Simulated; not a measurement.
# Sr2CuO3: magnetic states

Aim: for Sr2CuO3, compare magnetic states.

Method: DFT PBE+U, scalar-relativistic, plane waves, PAW.

## Step 1: The starting structure

Symmetry: Immm, No. 71, orthorhombic system. The conventional cell has a = 3.499 Å, b = 3.914 Å, c = 12.709 Å, α = 90.00°, β = 90.00°, γ = 90.00°. Around Sr (site symmetry mm2) lie 7 O at 2.52 to 2.63 Å. Cu (site symmetry mmm) has 4 O at 1.96 Å as nearest neighbours. O (site symmetry mm2) has 1 Cu at 1.96 Å and 5 Sr at 2.52 to 2.63 Å as nearest neighbours. O (site symmetry mmm) is surrounded by 2 Cu at 1.96 Å and 4 Sr at 2.57 Å.

Coordinates:

```
Sr Cu O
1.0
     3.49900    0.00000    0.00000
     0.00000    7.82800    0.00000
     1.74950    1.95700    6.35450
Sr Cu O
4 2 6
Direct
  0.35240 0.42620 0.29520
  0.35240 0.92620 0.29520
  0.64760 0.07380 0.70480
  0.64760 0.57380 0.70480
  0.00000 0.25000 0.00000
  0.00000 0.75000 0.00000
  0.15400 0.32700 0.69200
  0.15400 0.82700 0.69200
  0.84600 0.17300 0.30800
  0.84600 0.67300 0.30800
  0.00000 0.00000 0.00000
  0.00000 0.50000 0.00000
```

The structure rests on an entry of the Crystallography Open Database; cell or positions may have been set otherwise for this series.

## Step 2: Single point: Sr2CuO3, moments +−

Contents of input.yaml:

```yaml
crystal:
  lattice:
    - [3.499, 0.0, 0.0]
    - [0.0, 7.828, 0.0]
    - [1.7495, 1.957, 6.3545]
  atoms:
    - { symbol: Sr, position: [0.3524, 0.4262, 0.2952] }
    - { symbol: Sr, position: [0.3524, 0.9262, 0.2952] }
    - { symbol: Sr, position: [0.6476, 0.0738, 0.7048] }
    - { symbol: Sr, position: [0.6476, 0.5738, 0.7048] }
    - { symbol: Cu, position: [0.0, 0.25, 0.0], spin: 1.0 }
    - { symbol: Cu, position: [0.0, 0.75, 0.0], spin: -1.0 }
    - { symbol: O, position: [0.154, 0.327, 0.692] }
    - { symbol: O, position: [0.154, 0.827, 0.692] }
    - { symbol: O, position: [0.846, 0.173, 0.308] }
    - { symbol: O, position: [0.846, 0.673, 0.308] }
    - { symbol: O, position: [0.0, 0.0, 0.0] }
    - { symbol: O, position: [0.0, 0.5, 0.0] }
magnetization:
  spin_polarized: true
scf:
  occupations: { method: gaussian, width: 0.02 }
output:
  forces: true
  stress: true
  eigenvalues: true
  populations: true
  write_density: true
  write_potential: true
  elf: true
  volumetric_format: npy
hamiltonian:
  hubbard: { sites: [{ species: Cu, l: d, u_eff: 6.0 }] }
  xc: pbe
kpoints:
  mp_grid: { grid: [8, 4, 4] }
```

Started as:

```
$ dft run input.yaml --threads 4 --pin off --max-ram 8192MiB --backend cpu --events-out ev --progress --plain --runs-dir out
```

The log of the run:

```text
Warning: crystal.symmetry: narrowed to the stabiliser of the k-point mesh — unitary ops 4 → 2, anti-unitary 4 → 2; excluded 4 operations that carry a point of the 8×4×4 mesh (shift [0, 0, 0]) off the mesh (the run samples exactly the mesh kpoints.mp_grid names, as under crystal.symmetry.detect: false, and its converged state has the mesh's symmetry, not the crystal's; ε∞, the Born charges and the force constants of a linear response (`dielectric:` by the response, `phonons.method: dfpt`) are averaged over those of the crystal's operations that the state keeps within a tolerance, where `mesh_tensors`, `unaveraged_element` or `gamma_mean_max_change_ev_ang2` stands beside them; a row that `dielectric.field_direction` solves alone is averaged likewise, with nothing beside; a Γ-centred mesh of equal divisions is mapped onto itself by every operation and keeps the whole group, as does a half-shifted one under kpoints.further_shifts: images)
Warning: RAYON_NUM_THREADS=4 ignored (pool sized by the plan → 4); use --threads N
Sr: projections on atomic orbitals take those of the free atom [Ar 3d10] 4s2 4p6 5s2, of charge +0.00 (hamiltonian.pseudopotentials.projection_atoms); the dataset's partial waves leave at most 2.8e-6 of an orbital's norm unspanned inside its sphere
Cu: projections on atomic orbitals take those of the free atom [Ne] 3s2 3p6 3d10 4s1, of charge +0.00 (hamiltonian.pseudopotentials.projection_atoms); the dataset's partial waves leave at most 2.0e-6 of an orbital's norm unspanned inside its sphere
O: projections on atomic orbitals take those of the free atom [He] 2s2 2p4, of charge +0.00 (hamiltonian.pseudopotentials.projection_atoms); the dataset's partial waves leave at most 1.9e-8 of an orbital's norm unspanned inside its sphere
Engine: dft, aarch64-unknown-linux-gnu
Pseudopotentials: kind: paw
Pseudopotential: Sr, paw, valence charge 10, recommended cutoff 420 eV (normal), Sr.paw
Pseudopotential: Cu, paw, valence charge 19, recommended cutoff 420 eV (normal), Cu.paw
Pseudopotential: O, paw, valence charge 6, recommended cutoff 420 eV (normal), O.paw
Functional definition: PBE
  parameter kappa = 0.804
  parameter beta = 0.06672455060314922
  exchange = pbe_x(kappa = kappa, mu = beta*pi^2/3)
  correlation = pbe_c(beta = beta)
Crystal: 12 atoms, lattice volume = 174.051 Å³
Basis set: ecut = 420 eV, 3407 PW (Γ), exchange–correlation on 48×108×96 points (8 copies of the dense FFT grid, shifted against one another)
Bands: 70, of which v1, the nominal top of the filled ones, is band 57 counted from 1 (56 counted from 0)
Symmetry: 2 space group operations
k-points: 68 of 128
Non-local potential: Sr, projectors of the file, l = 0: 3, l = 1: 2, l = 2: 2
Non-local potential: Cu, projectors of the file, l = 0: 3, l = 1: 2, l = 2: 3, l = 3: 1
Non-local potential: O, projectors of the file, l = 0: 2, l = 1: 2, l = 2: 1
PAW form: soft (Blöchl's): semilocal exchange-correlation on the pseudo side does not see the compensation charge
PAW one-centre angular grid: Sr, 110 points (default); XC on 64 Gauss nodes
PAW one-centre angular grid: Cu, 590 points (default); XC on 64 Gauss nodes
PAW one-centre angular grid: O, 110 points (default); XC on 64 Gauss nodes
Initial density: superposition of atomic densities (chi_scale 0.1, normalization cell, long waves kept (reshape's long-wave potential 0.08 eV rms))
Starting moments: Σ|m| = 2 μB on 2 of 12 sites
Initial wavefunctions: pseudopotential atomic-orbital guess
Functional: x = pbe(κ = 0.804, μ = 0.2195149727645171), c = pbe(β = 0.06672455060314922)
SCF iter   1: F=—  HF=-30842.867295 eV  |F-HF|=—  |Δ(HF+E_count)|=         —  Δρ=5.51e-2 (↑5.51e-2 ↓5.51e-2)  dr2=1.82e1  dr2_m=1.19e0  M=0.000 μB ∫|m|=1.224 μB  β_m=0.30  ethr=3.10e-3  ⟨swp⟩=8.1  Hψ=23001  notcnv=0  defer=69
preconditioner: auto → Resta (q_TF=auto, 2.543 Å⁻¹)  ε∞=5.3  [insulator: Δε(μ)=0.472 eV  Ē_g=12.880 eV  σ=0.020 eV  W_gap=1.00  n_scr=50 (ndim 8)  ℏωp=26.7 eV  f_vac=0.000  D(μ)=0.00/eV (n_scr^D=0)  ε∞_Penn≈5.3]
spin=Collinear: Resta preconditioning applied to the charge; magnetization (m = ρ↑ − ρ↓) channel mixes plain (no charge-response kernel on spin).
SCF iter   2: F=—  HF=-30840.543747 eV  |F-HF|=—  |Δ(HF+E_count)|=    2.32e0  Δρ=3.02e-2 (↑3.02e-2 ↓3.02e-2)  dr2=4.61e0  dr2_m=7.70e-1  M=0.000 μB ∫|m|=1.182 μB  β_m=0.30  ethr=3.10e-3  ⟨swp⟩=3.0  Hψ=8209  notcnv=0  defer=423
SCF iter   3: F=—  HF=-30839.806876 eV  |F-HF|=—  |Δ(HF+E_count)|=   7.37e-1  Δρ=1.86e-2 (↑1.86e-2 ↓1.86e-2)  dr2=2.00e0  dr2_m=2.81e-1  M=0.000 μB ∫|m|=1.303 μB  β_m=0.30  ethr=3.10e-3  ⟨swp⟩=4.0  Hψ=7593  notcnv=0  defer=421
SCF iter   4: F=—  HF=-30839.510207 eV  |F-HF|=—  |Δ(HF+E_count)|=   2.97e-1  Δρ=1.30e-2 (↑1.30e-2 ↓1.30e-2)  dr2=3.46e-1  dr2_m=2.02e-1  M=0.000 μB ∫|m|=1.271 μB  β_m=0.30  ethr=1.75e-3  ⟨swp⟩=4.0  Hψ=8960  notcnv=0  defer=458
SCF iter   5: F=—  HF=-30839.506814 eV  |F-HF|=—  |Δ(HF+E_count)|=   3.39e-3  Δρ=9.78e-3 (↑9.78e-3 ↓9.78e-3)  dr2=9.65e-2  dr2_m=1.23e-1  M=0.000 μB ∫|m|=1.264 μB  β_m=0.30  ethr=3.03e-4  ⟨swp⟩=3.7  Hψ=8402  notcnv=0  defer=459
SCF iter   6: F=—  HF=-30839.553027 eV  |F-HF|=—  |Δ(HF+E_count)|=   4.62e-2  Δρ=5.53e-3 (↑5.53e-3 ↓5.53e-3)  dr2=6.87e-3  dr2_m=4.71e-2  M=0.000 μB ∫|m|=1.305 μB  β_m=1.00  ethr=8.47e-5  ⟨swp⟩=3.0  Hψ=7961  notcnv=0  defer=474
SCF iter   7: F=—  HF=-30839.568643 eV  |F-HF|=—  |Δ(HF+E_count)|=   1.56e-2  Δρ=9.77e-4 (↑9.77e-4 ↓9.77e-4)  dr2=2.14e-3  dr2_m=5.96e-4  M=0.000 μB ∫|m|=1.355 μB  β_m=1.00  ethr=6.02e-6  ⟨swp⟩=2.5  Hψ=8627  notcnv=0  defer=474
SCF iter   8: F=—  HF=-30839.582279 eV  |F-HF|=—  |Δ(HF+E_count)|=   1.36e-2  Δρ=6.42e-4 (↑6.42e-4 ↓6.42e-4)  dr2=6.06e-4  dr2_m=3.92e-4  M=0.000 μB ∫|m|=1.380 μB  β_m=1.00  ethr=1.88e-6  ⟨swp⟩=2.0  Hψ=8629  notcnv=0  defer=474
SCF iter   9: F=—  HF=-30839.590653 eV  |F-HF|=—  |Δ(HF+E_count)|=   8.37e-3  Δρ=8.62e-4 (↑8.62e-4 ↓8.62e-4)  dr2=2.25e-3  dr2_m=5.04e-4  M=0.000 μB ∫|m|=1.400 μB  β_m=1.00  ethr=5.32e-7  ⟨swp⟩=2.0  Hψ=8230  notcnv=0  defer=474
SCF iter  10: F=—  HF=-30839.595427 eV  |F-HF|=—  |Δ(HF+E_count)|=   4.77e-3  Δρ=3.33e-4 (↑3.33e-4 ↓3.33e-4)  dr2=2.85e-4  dr2_m=1.05e-4  M=0.000 μB ∫|m|=1.411 μB  β_m=1.00  ethr=5.32e-7  ⟨swp⟩=2.0  Hψ=8343  notcnv=0  defer=474
[... 4 lines left out ...]
SCF iter  15: F=—  HF=-30839.604409 eV  |F-HF|=—  |Δ(HF+E_count)|=   8.48e-4  Δρ=3.37e-4 (↑3.37e-4 ↓3.37e-4)  dr2=1.38e-4  dr2_m=1.39e-4  M=0.000 μB ∫|m|=1.453 μB  β_m=1.00  ethr=1.51e-7  ⟨swp⟩=2.0  Hψ=5825  notcnv=0  defer=474
SCF iter  16: F=—  HF=-30839.605043 eV  |F-HF|=—  |Δ(HF+E_count)|=   6.34e-4  Δρ=2.64e-4 (↑2.64e-4 ↓2.64e-4)  dr2=1.80e-4  dr2_m=5.55e-5  M=0.000 μB ∫|m|=1.459 μB  β_m=0.30  ethr=1.21e-7  ⟨swp⟩=2.0  Hψ=6074  notcnv=0  defer=474
Mixer restart at iter 16: flushing history
spin-set hold released at iteration 16 (site moments' squared step at or under half its running peak, from the soft ceiling on): the magnetisation degrees of freedom join the quasi-Newton model from the next iteration; the mixer history was flushed
SCF iter  17: F=—  HF=-30839.605635 eV  |F-HF|=—  |Δ(HF+E_count)|=   5.92e-4  Δρ=3.29e-4 (↑3.29e-4 ↓3.29e-4)  dr2=1.67e-4  dr2_m=1.27e-4  M=0.000 μB ∫|m|=1.464 μB  β_m=0.43  ethr=1.21e-7  ⟨swp⟩=2.0  Hψ=8057  notcnv=0  defer=474
SCF iter  18: F=—  HF=-30839.606805 eV  |F-HF|=—  |Δ(HF+E_count)|=   1.17e-3  Δρ=4.55e-4 (↑4.55e-4 ↓4.55e-4)  dr2=3.73e-4  dr2_m=2.34e-4  M=0.000 μB ∫|m|=1.481 μB  β_m=0.82  ethr=1.21e-7  ⟨swp⟩=2.0  Hψ=8156  notcnv=0  defer=474
SCF iter  19: F=—  HF=-30839.607233 eV  |F-HF|=—  |Δ(HF+E_count)|=   4.28e-4  Δρ=3.06e-4 (↑3.06e-4 ↓3.06e-4)  dr2=3.05e-4  dr2_m=6.35e-6  M=0.000 μB ∫|m|=1.492 μB  β_m=0.76  ethr=1.21e-7  ⟨swp⟩=2.9  Hψ=8600  notcnv=0  defer=474
SCF iter  20: F=—  HF=-30839.607154 eV  |F-HF|=—  |Δ(HF+E_count)|=   7.93e-5  Δρ=8.77e-5 (↑8.77e-5 ↓8.77e-5)  dr2=2.63e-5  dr2_m=1.27e-7  M=0.000 μB ∫|m|=1.496 μB  β_m=0.88  ethr=1.21e-7  ⟨swp⟩=2.0  Hψ=9375  notcnv=0  defer=478
SCF iter  21: F=—  HF=-30839.607144 eV  |F-HF|=—  |Δ(HF+E_count)|=   1.03e-5  Δρ=3.91e-5 (↑3.91e-5 ↓3.91e-5)  dr2=7.45e-6  dr2_m=1.30e-7  M=0.000 μB ∫|m|=1.497 μB  β_m=0.80  ethr=2.30e-8  ⟨swp⟩=2.0  Hψ=6111  notcnv=0  defer=478
SCF iter  22: F=—  HF=-30839.607142 eV  |F-HF|=—  |Δ(HF+E_count)|=   1.37e-6  Δρ=1.06e-5 (↑1.06e-5 ↓1.06e-5)  dr2=5.16e-7  dr2_m=4.89e-9  M=0.000 μB ∫|m|=1.497 μB  β_m=0.73  ethr=6.54e-9  ⟨swp⟩=2.0  Hψ=7338  notcnv=0  defer=478
SCF iter  23: F=-30839.607142 eV  HF=-30839.607142 eV  |F-HF|=2.76e-9  |Δ(HF+E_count)|=   1.09e-7  Δρ=2.88e-6 (↑2.88e-6 ↓2.88e-6)  dr2=4.51e-8  dr2_m=2.29e-9  M=0.000 μB ∫|m|=1.497 μB  ethr=8.77e-11  ⟨swp⟩=18.6  Hψ=43964  notcnv=0
SCF 1 converged in 23 iterations: F = -30839.607142 eV  dr2 = 4.51e-8
SCF converged after 23 iterations
Magnetization: 0.0000 μB (57.0000 up, 57.0000 down)
Absolute magnetization: 1.4786 μB (∫|ρ↑−ρ↓|, with the PAW one-centre terms)
Spin contamination: 0.6350 ħ² per cell (⟨S²⟩ above its minimum at these occupations)
Per-site moments (μB) at R_I (Å): [(0.0027594549194556706, 1.04010456), (-0.0027594549194556776, 1.04010456), (0.0027594549194556966, 1.04010456), (-0.002759454919455701, 1.04010456), (0.4433871181161132, 0.8072625), (-0.4433871181161132, 0.8072624999999999), (0.07020993091472148, 0.807339225), (-0.07020993091472148, 0.807339225), (0.0702099309147215, 0.8073392249999999), (-0.07020993091472148, 0.8073392249999999), (-5.151767617333402e-17, 0.8072624999999999), (2.8908368493494064e-17, 0.8072625)]
Free energy (F): -30839.607142 eV
Harris-Foulkes:  -30839.607142 eV  (|F-HF|=2.76e-9)
Internal energy: -30839.607142 eV  (E = F + TS)
E sigma→0 (E₀):  -30839.607142 eV
Fermi energy:    10.050191 eV
--- Per-component energies (eV) ---
  E_band       = -1184.234249
  E_kinetic    = 2638.325369
  E_local      = -16189.504397  (includes V_loc(G=0)·N_el)
  E_nonlocal   = 1878.333778
  E_hartree    = 6634.526610
  E_xc         = -1322.455429
  E_vxc        = -1453.964037  (∫ρ·V_xc dr)
  E_hubbard    = 2.064086  (on-site DFT+U / exact-exchange correction)
  E_vhub       = -52.653501  (the Hubbard potential's part of the band-sum identity)
  E_paw        = -15049.112434  (= ΣΔE_a)
  E_vpaw       = -1273.859441  (= ΣTr[D̂ρ^β])
  E_aug_tail   = 0.015357  (compensation charges beyond the density's cutoff)
  E_ewald      = -9431.800082
  E_smearing   = -0.000000  (= −TS)
  E_closure    = 0.000000  (closes the sum)
  Σ components = -30839.607142   (vs F -30839.607142, Δ=0.00e0)
--- Forces (eV/Å), atoms counted from 1 ---
  atom   1  Sr     0.00000896     0.00030225    -0.07465097
  atom   2  Sr     0.00000896     0.00030225    -0.07465097
  atom   3  Sr    -0.00000896    -0.00030225     0.07465097
  atom   4  Sr    -0.00000896    -0.00030225     0.07465097
  atom   5  Cu     0.00000000     0.00000000     0.00000000
  atom   6  Cu     0.00000000     0.00000000     0.00000000
  atom   7  O     -0.00000009     0.00048108    -0.46650579
  atom   8  O     -0.00000009     0.00048108    -0.46650579
  atom   9  O      0.00000009    -0.00048108     0.46650579
  atom  10  O      0.00000009    -0.00048108     0.46650579
  atom  11  O      0.00000000     0.00000000    -0.00000000
  atom  12  O     -0.00000000    -0.00000000     0.00000000
  max |Σ_I F_I| component: 1.69e-21 eV/Å
--- Stress (GPa, compression-positive) ---
        2.126520      -0.000001       0.000073
       -0.000001       4.431077      -0.000002
        0.000073      -0.000002       3.878036
  P = ⅓ Tr σ = 3.4785 GPa (34.785 kbar)
--- Band table (eV; the first three rows and the last of 136) ---
  k-point 0 ↑: bands = ["-102.5897", "-101.9908", "-60.1671", "-60.1476", "-59.5544", "-59.4134", "-59.3799", "-59.3359", "-23.5052", "-23.4433", "-23.4290", "-23.4088", "-8.1792", "-8.0160", "-7.9028", "-7.5678", "-7.2185", "-6.9769", "-5.5829", "-5.4785", "-5.4066", "-5.2958", "-5.2158", "-5.1957", "-5.1662", "-5.1410", "-5.0261", "-4.9980", "-4.5596", "-4.4412", "3.0117", "3.6534", "4.0631", "4.2365", "4.3726", "4.4082", "4.6774", "4.7053", "4.7773", "5.0276", "5.8555", "5.9779", "6.4245", "6.8206", "7.2667", "7.2734", "7.3559", "7.6865", "8.1523", "8.1879", "8.3278", "8.3673", "8.4701", "8.4753", "8.6524", "8.6702", "8.8181", "10.9565", "11.8611", "13.4527", "14.1759", "14.7048", "15.0958", "15.4416", "15.5667", "15.8514", "15.8662", "16.3717", "16.6879", "16.9037"]
[... 3 lines left out ...]
Occupation matrices written to <dir>
--- Löwdin populations: 12 sites ---
  site symbol       q [e]    m [muB]
     0     Sr      8.3306     0.0023
     1     Sr      8.3306    -0.0023
     2     Sr      8.3306     0.0023
     3     Sr      8.3306    -0.0023
     4     Cu     18.0951     0.3876
     5     Cu     18.0951    -0.3876
     6      O      7.2059     0.0929
     7      O      7.2059    -0.0929
     8      O      7.2059     0.0929
     9      O      7.2059    -0.0929
    10      O      7.1339    -0.0000
    11      O      7.1339    -0.0000
  spilling = 0.012245 (of n_electrons = 114.000000)
```

It took 47 s on 4 threads of Arm Neoverse V1, shared host; peak memory 1.6 GiB.

By site:

```tsv
atom	moment in the atom's sphere (μB)	Löwdin electrons
Sr1	0.00	8.33
Sr2	0.00	8.33
Sr3	0.00	8.33
Sr4	0.00	8.33
Cu5	0.44	18.10
Cu6	-0.44	18.10
O7	0.07	7.21
O8	-0.07	7.21
O9	0.07	7.21
O10	-0.07	7.21
O11	0.00	7.13
O12	0.00	7.13
```

The Löwdin counts miss 1.40 of the 114 electrons, which the atomic orbitals do not span, so they are no charges.

Density in a lattice plane of the grid's cell (edges 7.83 and 6.88 Å, at 0.000 of the third edge), which holds Cu and O.

Values in e/Å³, 10 rows by 12 columns:
```
 1.46  0.79  0.33  2.64  1.13  0.33  1.46  0.79  0.33  2.64  1.13  0.33
 0.11  0.12  0.14  0.63  0.76  0.19  0.11  0.12  0.14  0.63  0.76  0.19
 0.14  0.18  0.15  0.80  2.47  0.54  0.14  0.18  0.15  0.80  2.47  0.54
 0.11  0.16  0.12  0.17  0.43  0.27  0.11  0.16  0.12  0.17  0.43  0.27
 0.05  0.07  0.07  0.05  0.07  0.07  0.05  0.07  0.07  0.05  0.07  0.07
 0.11  0.27  0.43  0.17  0.12  0.16  0.11  0.27  0.43  0.17  0.12  0.16
 0.14  0.54  2.47  0.80  0.15  0.18  0.14  0.54  2.47  0.80  0.15  0.18
 0.11  0.19  0.76  0.63  0.14  0.12  0.11  0.19  0.76  0.63  0.14  0.12
 1.46  0.33  1.13  2.64  0.33  0.79  1.46  0.33  1.13  2.64  0.33  0.79
 7.61  1.63  3.15 70.06  3.15  1.63  7.61  1.63  3.15 70.06  3.15  1.63
```
Columns run along the first of these edges and rows up along the second, over one cell in 12 and 10 even steps from the bottom left corner. Atoms in the plane (fractional): Cu at (0.25, 0.00), Cu at (0.75, 0.00), O at (0.00, 0.00), O at (0.50, 0.00).

ELF in the same plane.

Ten even steps from ' ' (0.03) to '@' (0.93):
```
##%%%%--..--++==::..++%%##%%%%--..--++==::..++%%
%%%%##::  ........  ..**%%%%##::  ........  ..**
::--::    ..------::  ..::--::    ..------::  ..
          ==##%%%%**--            ==##%%%%**--  
    ..    ==%%%%%%%%**..    ..    ==%%%%%%%%**..
  ..--..  ::##%%%%%%##::  ..--..  ::##%%%%%%##::
  ..::::    ==##%%%%**::  ..::::    ==##%%%%**::
              ::--==--..              ::--==--..
                                                
  ..--==--::              ..--==--::            
  ::**%%%%##==    ::::..  ::**%%%%##==    ::::..
  ::##%%%%%%##::  ..--..  ::##%%%%%%##::  ..--..
  ..**%%%%%%%%==    ..    ..**%%%%%%%%==    ..  
    --**%%%%##==            --**%%%%##==        
::..  ::------..    ::--::..  ::------..    ::--
%%**..  ........  ::##%%%%**..  ........  ::##%%
##%%++..::==++--..--%%%%##%%++..::==++--..--%%%%
::**##....**@@**....##**::**##....**@@**....##**
```
Columns run along the first of these edges and rows up along the second, over one cell in 24 and 18 even steps from the bottom left corner. Atoms in the plane (fractional): Cu at (0.25, 0.00), Cu at (0.75, 0.00), O at (0.00, 0.00), O at (0.50, 0.00).

Both are smooth fields of the valence electrons: close to the nuclei they are not physical.

Spin density (up less down) in a lattice plane of the grid's cell (edges 7.83 and 6.88 Å, at 0.000 of the third edge), which holds Cu and O.

Values in e/Å³, 10 rows by 12 columns:
```
-0.01  0.01 -0.01  0.15  0.00 -0.01  0.01 -0.01  0.01 -0.15  0.00  0.01
 0.00  0.00  0.00  0.01  0.01  0.00  0.00  0.00  0.00 -0.01 -0.01  0.00
 0.00  0.00  0.00  0.00  0.01  0.00  0.00  0.00  0.00  0.00 -0.01  0.00
 0.00  0.00  0.00  0.00  0.01  0.00  0.00  0.00  0.00  0.00 -0.01  0.00
 0.00  0.00  0.00  0.00  0.00  0.00  0.00  0.00  0.00  0.00  0.00  0.00
 0.00  0.00  0.01  0.00  0.00  0.00  0.00  0.00 -0.01  0.00  0.00  0.00
 0.00  0.00  0.01  0.00  0.00  0.00  0.00  0.00 -0.01  0.00  0.00  0.00
 0.00  0.00  0.01  0.01  0.00  0.00  0.00  0.00 -0.01 -0.01  0.00  0.00
 0.01 -0.01  0.00  0.15 -0.01  0.01 -0.01  0.01  0.00 -0.15  0.01 -0.01
 0.00 -0.01  0.28  2.10  0.28 -0.01  0.00  0.01 -0.28 -2.10 -0.28  0.01
```
Columns run along the first of these edges and rows up along the second, over one cell in 12 and 10 even steps from the bottom left corner. Atoms in the plane (fractional): Cu at (0.25, 0.00), Cu at (0.75, 0.00), O at (0.00, 0.00), O at (0.50, 0.00).

Outside the cores ELF peaks at 0.86 in the shell around O, 0.6 Å from O; 0.85 beside O, off the lines to its neighbours, 0.6 Å from O.

(Part 1 of 2 ends here.)
